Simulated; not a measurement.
# GeH₂O (singlet): PBE, BLYP, r2SCAN, B97M-V, PBE0, B3LYP, wB97M-V, B2PLYP over vertical spin and charge gaps, def2-QZVPP

How well do these functionals follow the top wave-function level for GeH₂O (singlet) over vertical spin and charge gaps?

Method: def2-QZVPP, all electrons in the functionals, frozen cores in the correlation of double hybrids and RPA; program: unnamed code, Gaussian basis.

The runs, in order: PBE, BLYP, r2SCAN, B97M-V, PBE0, B3LYP, wB97M-V, B2PLYP, at charge 0, singlet; charge 0, triplet; charge 1, doublet.

6 further runs of the same task are left out: 6 set aside as unsound or not needed.

## Step 1: The geometry

The geometry is a PBE0/def2-TZVP stationary point (not a proven minimum). No spin-orbit coupling is included. The filled d shell of Ge may be among the frozen orbitals whatever the setting's name suggests; the logs give the count.

4 atoms, charge 0, spin multiplicity 1.

Atoms are counted from 1 here; the program's logs count them from 0.

Bond lengths: Ge1–O2 1.791 Å, Ge1–H3 1.599 Å, O2–H4 0.961 Å. Angles: O2–Ge1–H3 92.3°, Ge1–O2–H4 111.5°.

No dispersion term is added; B97M-V, wB97M-V hold VV10 nonlocal correlation. B3LYP takes the VWN-RPA correlation.

The geometry shown and the zero of energy belong to the point charge 0, singlet. The yardstick, RCCSD(T), and other wave-function levels (R restricted, U unrestricted, valence and pair active spaces) come from earlier runs.

## Step 2: PBE, charge 0, singlet

Input file in.yaml:

```yaml
crystal:
  periodic: [false, false, false]
  atoms:
    - {symbol: Ge, position_ang: [0.000000, -0.045054, 0.336205]}
    - {symbol: O, position_ang: [0.000000, 0.151798, -1.443563]}
    - {symbol: H, position_ang: [0.000000, 1.535873, 0.576619]}
    - {symbol: H, position_ang: [0.000000, -0.698502, -1.891995]}
basis:
  gaussian: {orbitals: "def2-QZVPP.json"}
hamiltonian: {xc: {name: PBE}}
output: {orbitals: {seedname: orbitals}}
```

Launch:

```bash
> dft run in.yaml --threads 1 --pin off --events-out ev --progress --plain --max-ram 2393MiB
```

The program printed:

```text
Functional definition: PBE
  name "PBE"
  cite "Perdew, Burke & Ernzerhof, Phys. Rev. Lett. 77, 3865 (1996) doi:10.1103/PhysRevLett.77.3865"
  parent pbe
  parameter kappa = 0.804
  parameter beta = 0.06672455060314922
  exchange = pbe_x(kappa = kappa, mu = beta*pi^2/3)
  correlation = pbe_c(beta = beta)
811 factors; their error is unknown
mean field evaluation 1: about -58581.4754 eV, gradient 7.0e1 eV
mean field evaluation 2: about -58480.3366 eV, gradient 1.9e2 eV
mean field evaluation 4: about -58589.0139 eV, gradient 1.3e1 eV
mean field evaluation 8: about -58589.3405 eV, gradient 1.5e-1 eV
mean field evaluation 16: about -58589.3334 eV, gradient 3.1e-5 eV
mean field -58589.33341334 eV, -2153.1182896636 hartree, gradient 8.2e-5 eV, S^2 0.000000; 0 other end points of the search recorded, 0 dependent functions left out
reference -58589.33344788 eV, -2153.1182909331 hartree; 21, 21 occupied and 185, 185 virtual orbitals, 811 factors
Total energy: -58589.33344788 eV, -2153.1182909331 hartree
```

Wall time 3.4 s (1 thread of Arm Neoverse V1, shared host).

## Step 3: PBE, charge 0, triplet

Edit in.yaml of step 2 so:

```diff
@@ -9,2 +9,3 @@
   gaussian: {orbitals: "def2-QZVPP.json"}
+magnetization: {spin_polarized: true, initial_magnetization: 2}
 hamiltonian: {xc: {name: PBE}}
```

Same command.

The program printed:

```text
Functional definition: PBE
  name "PBE"
  cite "Perdew, Burke & Ernzerhof, Phys. Rev. Lett. 77, 3865 (1996) doi:10.1103/PhysRevLett.77.3865"
  parent pbe
  parameter kappa = 0.804
  parameter beta = 0.06672455060314922
  exchange = pbe_x(kappa = kappa, mu = beta*pi^2/3)
  correlation = pbe_c(beta = beta)
811 factors; their error is unknown
mean field evaluation 1: about -58579.6122 eV, gradient 4.9e1 eV
mean field evaluation 2: about -58461.4238 eV, gradient 1.4e2 eV
mean field evaluation 4: about -58586.6632 eV, gradient 1.2e1 eV
mean field evaluation 8: about -58587.2531 eV, gradient 8.7e-2 eV
mean field evaluation 16: about -58587.2460 eV, gradient 5.0e-5 eV
mean field -58587.24596706 eV, -2153.0415774279 hartree, gradient 1.2e-5 eV, S^2 2.002615; 0 other end points of the search recorded, 0 dependent functions left out
reference -58587.24600537 eV, -2153.0415788355 hartree; 22, 20 occupied and 184, 186 virtual orbitals, 811 factors
Total energy: -58587.24600537 eV, -2153.0415788355 hartree
```

Run time: 7 s. Hardware: 1 thread of Arm Neoverse V1, shared host.

From the report: ⟨S²⟩ of the determinant 2.003 (pure triplet: 2.00).

From charge 0, singlet: +2.087 eV.

## Step 4: PBE, charge 1, doublet

Edit in.yaml of step 3 so:

```diff
@@ -9,3 +9,4 @@
   gaussian: {orbitals: "def2-QZVPP.json"}
-magnetization: {spin_polarized: true, initial_magnetization: 2}
+total_charge: 1
+magnetization: {spin_polarized: true, initial_magnetization: 1}
 hamiltonian: {xc: {name: PBE}}
```

Same command.

The program printed:

```text
Functional definition: PBE
  name "PBE"
  cite "Perdew, Burke & Ernzerhof, Phys. Rev. Lett. 77, 3865 (1996) doi:10.1103/PhysRevLett.77.3865"
  parent pbe
  parameter kappa = 0.804
  parameter beta = 0.06672455060314922
  exchange = pbe_x(kappa = kappa, mu = beta*pi^2/3)
  correlation = pbe_c(beta = beta)
811 factors; their error is unknown
mean field evaluation 1: about -58554.6504 eV, gradient 8.8e1 eV
mean field evaluation 2: about -58336.1938 eV, gradient 1.7e2 eV
mean field evaluation 4: about -58579.3307 eV, gradient 1.9e1 eV
mean field evaluation 8: about -58580.2394 eV, gradient 1.3e-1 eV
mean field evaluation 16: about -58580.2324 eV, gradient 1.8e-3 eV
mean field -58580.23238078 eV, -2152.7838328862 hartree, gradient 1.2e-5 eV, S^2 0.754343; 0 other end points of the search recorded, 0 dependent functions left out
reference -58580.23241746 eV, -2152.7838342342 hartree; 21, 20 occupied and 185, 186 virtual orbitals, 811 factors
Total energy: -58580.23241746 eV, -2152.7838342342 hartree
```

It took 7.5 s on 1 thread of Arm Neoverse V1, shared host.

From the report: ⟨S²⟩ of the determinant 0.754 (pure doublet: 0.75).

From charge 0, singlet: +9.101 eV.

## Step 5: BLYP, charge 0, singlet

Edit in.yaml of step 4 so:

```diff
@@ -9,5 +9,2 @@
   gaussian: {orbitals: "def2-QZVPP.json"}
-total_charge: 1
-magnetization: {spin_polarized: true, initial_magnetization: 1}
-hamiltonian: {xc: {name: PBE}}
-output: {orbitals: {seedname: orbitals}}
+hamiltonian: {xc: {name: BLYP}}
```

Same command.

The program printed:

```text
Functional definition: BLYP
  name "BLYP"
  cite "Becke, Phys. Rev. A 38, 3098 (1988) doi:10.1103/PhysRevA.38.3098"
  cite "Lee, Yang & Parr, Phys. Rev. B 37, 785 (1988) doi:10.1103/PhysRevB.37.785"
  parameter beta = 0.0042
  parameter a = 0.04918
  parameter b = 0.132
  parameter c = 0.2533
  parameter d = 0.349
  exchange = b88_x(beta = beta)
  correlation = lyp_c(a = a, b = b, c = c, d = d)
811 factors; their error is unknown
mean field evaluation 1: about -58592.8842 eV, gradient 7.4e1 eV
mean field evaluation 2: about -58483.1104 eV, gradient 2.0e2 eV
mean field evaluation 4: about -58601.1839 eV, gradient 1.5e1 eV
mean field evaluation 8: about -58601.5744 eV, gradient 1.7e-1 eV
mean field evaluation 16: about -58601.5674 eV, gradient 1.2e-4 eV
mean field -58601.56739445 eV, -2153.5678801770 hartree, gradient 2.9e-5 eV, S^2 0.000000; 0 other end points of the search recorded, 0 dependent functions left out
reference -58601.56766296 eV, -2153.5678900446 hartree; 21, 21 occupied and 185, 185 virtual orbitals, 811 factors
Total energy: -58601.56766296 eV, -2153.5678900446 hartree
```

Wall time 4 s (1 thread of Arm Neoverse V1, shared host).

## Step 6: BLYP, charge 0, triplet

Edit in.yaml of step 5 so:

```diff
@@ -9,2 +9,3 @@
   gaussian: {orbitals: "def2-QZVPP.json"}
+magnetization: {spin_polarized: true, initial_magnetization: 2}
 hamiltonian: {xc: {name: BLYP}}
```

Same command.

The program printed:

```text
Functional definition: BLYP
  name "BLYP"
  cite "Becke, Phys. Rev. A 38, 3098 (1988) doi:10.1103/PhysRevA.38.3098"
  cite "Lee, Yang & Parr, Phys. Rev. B 37, 785 (1988) doi:10.1103/PhysRevB.37.785"
  parameter beta = 0.0042
  parameter a = 0.04918
  parameter b = 0.132
  parameter c = 0.2533
  parameter d = 0.349
  exchange = b88_x(beta = beta)
  correlation = lyp_c(a = a, b = b, c = c, d = d)
811 factors; their error is unknown
mean field evaluation 1: about -58590.9566 eV, gradient 5.2e1 eV
mean field evaluation 2: about -58465.4264 eV, gradient 1.4e2 eV
mean field evaluation 4: about -58598.6018 eV, gradient 1.3e1 eV
mean field evaluation 8: about -58599.3267 eV, gradient 1.0e-1 eV
mean field evaluation 16: about -58599.3197 eV, gradient 1.9e-4 eV
mean field -58599.31967025 eV, -2153.4852778362 hartree, gradient 5.4e-5 eV, S^2 2.002846; 0 other end points of the search recorded, 0 dependent functions left out
reference -58599.31994216 eV, -2153.4852878288 hartree; 22, 20 occupied and 184, 186 virtual orbitals, 811 factors
Total energy: -58599.31994216 eV, -2153.4852878288 hartree
```

It took 7.5 s on 1 thread of Arm Neoverse V1, shared host.

From the report: ⟨S²⟩ of the determinant 2.003 (pure triplet: 2.00).

From charge 0, singlet: +2.248 eV.

## Step 7: BLYP, charge 1, doublet

Edit in.yaml of step 6 so:

```diff
@@ -9,3 +9,4 @@
   gaussian: {orbitals: "def2-QZVPP.json"}
-magnetization: {spin_polarized: true, initial_magnetization: 2}
+total_charge: 1
+magnetization: {spin_polarized: true, initial_magnetization: 1}
 hamiltonian: {xc: {name: BLYP}}
```

Same command.

The program printed:

```text
Functional definition: BLYP
  name "BLYP"
  cite "Becke, Phys. Rev. A 38, 3098 (1988) doi:10.1103/PhysRevA.38.3098"
  cite "Lee, Yang & Parr, Phys. Rev. B 37, 785 (1988) doi:10.1103/PhysRevB.37.785"
  parameter beta = 0.0042
  parameter a = 0.04918
  parameter b = 0.132
  parameter c = 0.2533
  parameter d = 0.349
  exchange = b88_x(beta = beta)
  correlation = lyp_c(a = a, b = b, c = c, d = d)
811 factors; their error is unknown
mean field evaluation 1: about -58565.6684 eV, gradient 9.1e1 eV
mean field evaluation 2: about -58341.8445 eV, gradient 1.7e2 eV
mean field evaluation 4: about -58591.4230 eV, gradient 2.0e1 eV
mean field evaluation 8: about -58592.5099 eV, gradient 1.3e-1 eV
mean field evaluation 16: about -58592.5030 eV, gradient 2.0e-3 eV
mean field -58592.50304629 eV, -2153.2347715262 hartree, gradient 1.3e-5 eV, S^2 0.754359; 0 other end points of the search recorded, 0 dependent functions left out
reference -58592.50331549 eV, -2153.2347814192 hartree; 21, 20 occupied and 185, 186 virtual orbitals, 811 factors
Total energy: -58592.50331549 eV, -2153.2347814192 hartree
```

Run time: 8 s. Hardware: 1 thread of Arm Neoverse V1, shared host.

From the report: ⟨S²⟩ of the determinant 0.754 (pure doublet: 0.75).

From charge 0, singlet: +9.064 eV.

## Step 8: r2SCAN, charge 0, singlet

Edit in.yaml of step 7 so:

```diff
@@ -9,4 +9,2 @@
   gaussian: {orbitals: "def2-QZVPP.json"}
-total_charge: 1
-magnetization: {spin_polarized: true, initial_magnetization: 1}
-hamiltonian: {xc: {name: BLYP}}
+hamiltonian: {xc: {name: r2SCAN}}
```

Launched as before.

The program printed:

```text
Functional definition: r2SCAN
  name "r2SCAN"
  cite "Furness, Kaplan, Ning, Perdew & Sun, J. Phys. Chem. Lett. 11, 8208 (2020) doi:10.1021/acs.jpclett.0c02405"
  cite "Furness, Kaplan, Ning, Perdew & Sun, J. Phys. Chem. Lett. 11, 9248 (2020) doi:10.1021/acs.jpclett.0c03077"
  parent r2scan
  parameter k0 = 0.174
  parameter k1 = 0.065
  parameter a1 = 4.9479
  exchange = r2scan_x(k0 = k0, k1 = k1, a1 = a1)
  correlation = r2scan_c
811 factors; their error is unknown
mean field evaluation 1: about -58592.0405 eV, gradient 6.3e1 eV
mean field evaluation 2: about -58514.7479 eV, gradient 1.7e2 eV
mean field evaluation 4: about -58598.4746 eV, gradient 7.9e0 eV
mean field evaluation 8: about -58598.6006 eV, gradient 8.1e-2 eV
mean field evaluation 16: about -58598.5946 eV, gradient 7.1e-5 eV
mean field -58598.59464400 eV, -2153.4586336130 hartree, gradient 7.1e-5 eV, S^2 0.000000; 0 other end points of the search recorded, 0 dependent functions left out
reference -58598.59465456 eV, -2153.4586340012 hartree; 21, 21 occupied and 185, 185 virtual orbitals, 811 factors
Total energy: -58598.59465456 eV, -2153.4586340012 hartree
```

Run time: 7.5 s. Hardware: 1 thread of Arm Neoverse V1, shared host.

## Step 9: r2SCAN, charge 0, triplet

Edit in.yaml of step 8 so:

```diff
@@ -9,2 +9,3 @@
   gaussian: {orbitals: "def2-QZVPP.json"}
+magnetization: {spin_polarized: true, initial_magnetization: 2}
 hamiltonian: {xc: {name: r2SCAN}}
```

Launched as before.

The program printed:

```text
Functional definition: r2SCAN
  name "r2SCAN"
  cite "Furness, Kaplan, Ning, Perdew & Sun, J. Phys. Chem. Lett. 11, 8208 (2020) doi:10.1021/acs.jpclett.0c02405"
  cite "Furness, Kaplan, Ning, Perdew & Sun, J. Phys. Chem. Lett. 11, 9248 (2020) doi:10.1021/acs.jpclett.0c03077"
  parent r2scan
  parameter k0 = 0.174
  parameter k1 = 0.065
  parameter a1 = 4.9479
  exchange = r2scan_x(k0 = k0, k1 = k1, a1 = a1)
  correlation = r2scan_c
811 factors; their error is unknown
mean field evaluation 1: about -58590.2339 eV, gradient 4.5e1 eV
mean field evaluation 2: about -58496.9470 eV, gradient 1.3e2 eV
mean field evaluation 4: about -58596.4696 eV, gradient 6.8e0 eV
mean field evaluation 8: about -58596.6702 eV, gradient 7.2e-2 eV
mean field evaluation 16: about -58596.6647 eV, gradient 1.7e-4 eV
mean field -58596.66471066 eV, -2153.3877098709 hartree, gradient 4.9e-5 eV, S^2 2.006355; 0 other end points of the search recorded, 0 dependent functions left out
reference -58596.66472564 eV, -2153.3877104215 hartree; 22, 20 occupied and 184, 186 virtual orbitals, 811 factors
Total energy: -58596.66472564 eV, -2153.3877104215 hartree
```

Run time: 17 s. Hardware: 1 thread of Arm Neoverse V1, shared host; peak memory 0.27 GiB.

From the report: ⟨S²⟩ of the determinant 2.006 (pure triplet: 2.00).

From charge 0, singlet: +1.930 eV.

## Step 10: r2SCAN, charge 1, doublet

Edit in.yaml of step 9 so:

```diff
@@ -9,3 +9,4 @@
   gaussian: {orbitals: "def2-QZVPP.json"}
-magnetization: {spin_polarized: true, initial_magnetization: 2}
+total_charge: 1
+magnetization: {spin_polarized: true, initial_magnetization: 1}
 hamiltonian: {xc: {name: r2SCAN}}
```

The command is unchanged.

The program printed:

```text
Functional definition: r2SCAN
  name "r2SCAN"
  cite "Furness, Kaplan, Ning, Perdew & Sun, J. Phys. Chem. Lett. 11, 8208 (2020) doi:10.1021/acs.jpclett.0c02405"
  cite "Furness, Kaplan, Ning, Perdew & Sun, J. Phys. Chem. Lett. 11, 9248 (2020) doi:10.1021/acs.jpclett.0c03077"
  parent r2scan
  parameter k0 = 0.174
  parameter k1 = 0.065
  parameter a1 = 4.9479
  exchange = r2scan_x(k0 = k0, k1 = k1, a1 = a1)
  correlation = r2scan_c
811 factors; their error is unknown
mean field evaluation 1: about -58567.1024 eV, gradient 8.2e1 eV
mean field evaluation 2: about -58373.1046 eV, gradient 1.6e2 eV
mean field evaluation 4: about -58588.9872 eV, gradient 1.5e1 eV
mean field evaluation 8: about -58589.4546 eV, gradient 1.6e-1 eV
mean field evaluation 16: about -58589.4492 eV, gradient 2.2e-3 eV
mean field -58589.44921174 eV, -2153.1225451764 hartree, gradient 5.9e-5 eV, S^2 0.760949; 0 other end points of the search recorded, 0 dependent functions left out
reference -58589.44922499 eV, -2153.1225456635 hartree; 21, 20 occupied and 185, 186 virtual orbitals, 811 factors
Total energy: -58589.44922499 eV, -2153.1225456635 hartree
```

Run time: 18 s. Hardware: 1 thread of Arm Neoverse V1, shared host; peak memory 0.27 GiB.

From the report: ⟨S²⟩ of the determinant 0.761 (pure doublet: 0.75).

From charge 0, singlet: +9.145 eV.

## Step 11: B97M-V, charge 0, singlet

Edit in.yaml of step 10 so:

```diff
@@ -9,4 +9,2 @@
   gaussian: {orbitals: "def2-QZVPP.json"}
-total_charge: 1
-magnetization: {spin_polarized: true, initial_magnetization: 1}
-hamiltonian: {xc: {name: r2SCAN}}
+hamiltonian: {xc: {name: B97M-V}}
```

The command is unchanged.

The program printed (excerpt; [...] marks lines left out):

```text
Functional definition: B97M-V
  name "B97M-V"
  cite "Mardirossian & Head-Gordon, J. Chem. Phys. 142, 074111 (2015) doi:10.1063/1.4907719"
  cite "Becke, J. Chem. Phys. 107, 8554 (1997) doi:10.1063/1.475007"
  cite "Vydrov & Van Voorhis, J. Chem. Phys. 133, 244103 (2010) doi:10.1063/1.3521275"
  # Of w^i u^j: cxij and so on, Table III.
[...]
  gx(w, u) = cx00 + cx01*u + cx02*u^2 + (cx10 + cx11*u)*w
  gss(w, u) = css00 + css02*u^2 + css10*w + (css32*w^3 + css42*w^4)*u^2
  gos(w, u) = cos00 + cos01*u + cos03*u^3 + cos10*w + cos32*w^3*u^2
[...]
      + integral(e_c_pw_mod_opposite_spin*gos(b97_w_opposite, b97_u_opposite)) + vv10(b, c)
811 factors; their error is unknown
[...]
mean field -58588.65092962 eV, -2153.0932088495 hartree, gradient 2.1e-5 eV, S^2 0.000000; 0 other end points of the search recorded, 0 dependent functions left out
reference -58588.65097968 eV, -2153.0932106891 hartree; 21, 21 occupied and 185, 185 virtual orbitals, 811 factors
Total energy: -58588.65097968 eV, -2153.0932106891 hartree
```

Run time: 14 s. Hardware: 1 thread of Arm Neoverse V1, shared host.

## Step 12: B97M-V, charge 0, triplet

Edit in.yaml of step 11 so:

```diff
@@ -9,2 +9,3 @@
   gaussian: {orbitals: "def2-QZVPP.json"}
+magnetization: {spin_polarized: true, initial_magnetization: 2}
 hamiltonian: {xc: {name: B97M-V}}
```

Launched as before.

The program printed (excerpt; [...] marks lines left out):

```text
Functional definition: B97M-V
  name "B97M-V"
  cite "Mardirossian & Head-Gordon, J. Chem. Phys. 142, 074111 (2015) doi:10.1063/1.4907719"
  cite "Becke, J. Chem. Phys. 107, 8554 (1997) doi:10.1063/1.475007"
  cite "Vydrov & Van Voorhis, J. Chem. Phys. 133, 244103 (2010) doi:10.1063/1.3521275"
  # Of w^i u^j: cxij and so on, Table III.
[...]
  gx(w, u) = cx00 + cx01*u + cx02*u^2 + (cx10 + cx11*u)*w
  gss(w, u) = css00 + css02*u^2 + css10*w + (css32*w^3 + css42*w^4)*u^2
  gos(w, u) = cos00 + cos01*u + cos03*u^3 + cos10*w + cos32*w^3*u^2
[...]
      + integral(e_c_pw_mod_opposite_spin*gos(b97_w_opposite, b97_u_opposite)) + vv10(b, c)
811 factors; their error is unknown
[...]
mean field -58586.43935185 eV, -2153.0119348658 hartree, gradient 3.5e-5 eV, S^2 2.003273; 0 other end points of the search recorded, 0 dependent functions left out
reference -58586.43940617 eV, -2153.0119368619 hartree; 22, 20 occupied and 184, 186 virtual orbitals, 811 factors
Total energy: -58586.43940617 eV, -2153.0119368619 hartree
```

It took 29 s on 1 thread of Arm Neoverse V1, shared host; peak memory 0.32 GiB.

From the report: ⟨S²⟩ of the determinant 2.003 (pure triplet: 2.00).

From charge 0, singlet: +2.212 eV.

## Step 13: B97M-V, charge 1, doublet

Edit in.yaml of step 12 so:

```diff
@@ -9,3 +9,4 @@
   gaussian: {orbitals: "def2-QZVPP.json"}
-magnetization: {spin_polarized: true, initial_magnetization: 2}
+total_charge: 1
+magnetization: {spin_polarized: true, initial_magnetization: 1}
 hamiltonian: {xc: {name: B97M-V}}
```

Launched as before.

The program printed (excerpt; [...] marks lines left out):

```text
Functional definition: B97M-V
  name "B97M-V"
  cite "Mardirossian & Head-Gordon, J. Chem. Phys. 142, 074111 (2015) doi:10.1063/1.4907719"
  cite "Becke, J. Chem. Phys. 107, 8554 (1997) doi:10.1063/1.475007"
  cite "Vydrov & Van Voorhis, J. Chem. Phys. 133, 244103 (2010) doi:10.1063/1.3521275"
  # Of w^i u^j: cxij and so on, Table III.
[...]
  gx(w, u) = cx00 + cx01*u + cx02*u^2 + (cx10 + cx11*u)*w
  gss(w, u) = css00 + css02*u^2 + css10*w + (css32*w^3 + css42*w^4)*u^2
  gos(w, u) = cos00 + cos01*u + cos03*u^3 + cos10*w + cos32*w^3*u^2
[...]
      + integral(e_c_pw_mod_opposite_spin*gos(b97_w_opposite, b97_u_opposite)) + vv10(b, c)
811 factors; their error is unknown
[...]
mean field -58579.40592861 eV, -2152.7534613291 hartree, gradient 4.4e-5 eV, S^2 0.754917; 0 other end points of the search recorded, 0 dependent functions left out
reference -58579.40598073 eV, -2152.7534632445 hartree; 21, 20 occupied and 185, 186 virtual orbitals, 811 factors
Total energy: -58579.40598073 eV, -2152.7534632445 hartree
```

Run time: 30 s. Hardware: 1 thread of Arm Neoverse V1, shared host; peak memory 0.32 GiB.

From the report: ⟨S²⟩ of the determinant 0.755 (pure doublet: 0.75).

From charge 0, singlet: +9.245 eV.

## Step 14: PBE0, charge 0, singlet

Edit in.yaml of step 13 so:

```diff
@@ -9,4 +9,3 @@
   gaussian: {orbitals: "def2-QZVPP.json"}
-total_charge: 1
-magnetization: {spin_polarized: true, initial_magnetization: 1}
-hamiltonian: {xc: {name: B97M-V}}
+hamiltonian: {xc: {name: PBE0}}
+output: {orbitals: {seedname: orbitals}}
```

Same command.

The program printed:

```text
Functional definition: PBE0
  name "PBE0"
  cite "Adamo & Barone, J. Chem. Phys. 110, 6158 (1999) doi:10.1063/1.478522"
  cite "Perdew, Burke & Ernzerhof, Phys. Rev. Lett. 77, 3865 (1996) doi:10.1103/PhysRevLett.77.3865"
  parent pbe
  parameter a = 0.25
  parameter kappa = 0.804
  parameter beta = 0.06672455060314922
  exchange = (1 - a)*pbe_x(kappa = kappa, mu = beta*pi^2/3) + a*exact_x
  correlation = pbe_c(beta = beta)
858 factors; their error is unknown
mean field evaluation 1: about -58584.7835 eV, gradient 5.8e1 eV
mean field evaluation 2: about -58543.6517 eV, gradient 1.4e2 eV
mean field evaluation 4: about -58590.3670 eV, gradient 3.9e0 eV
mean field evaluation 8: about -58590.5374 eV, gradient 4.3e-1 eV
mean field evaluation 16: about -58590.5374 eV, gradient 2.4e-5 eV
mean field -58590.53742580 eV, -2153.1625363054 hartree, gradient 2.4e-5 eV, S^2 0.000000; 0 other end points of the search recorded, 0 dependent functions left out
reference -58590.53745210 eV, -2153.1625372722 hartree; 21, 21 occupied and 185, 185 virtual orbitals, 858 factors
Total energy: -58590.53745210 eV, -2153.1625372722 hartree
```

Wall time 5.5 s (1 thread of Arm Neoverse V1, shared host); peak memory 0.36 GiB.

(Part 1 of 2 ends here.)
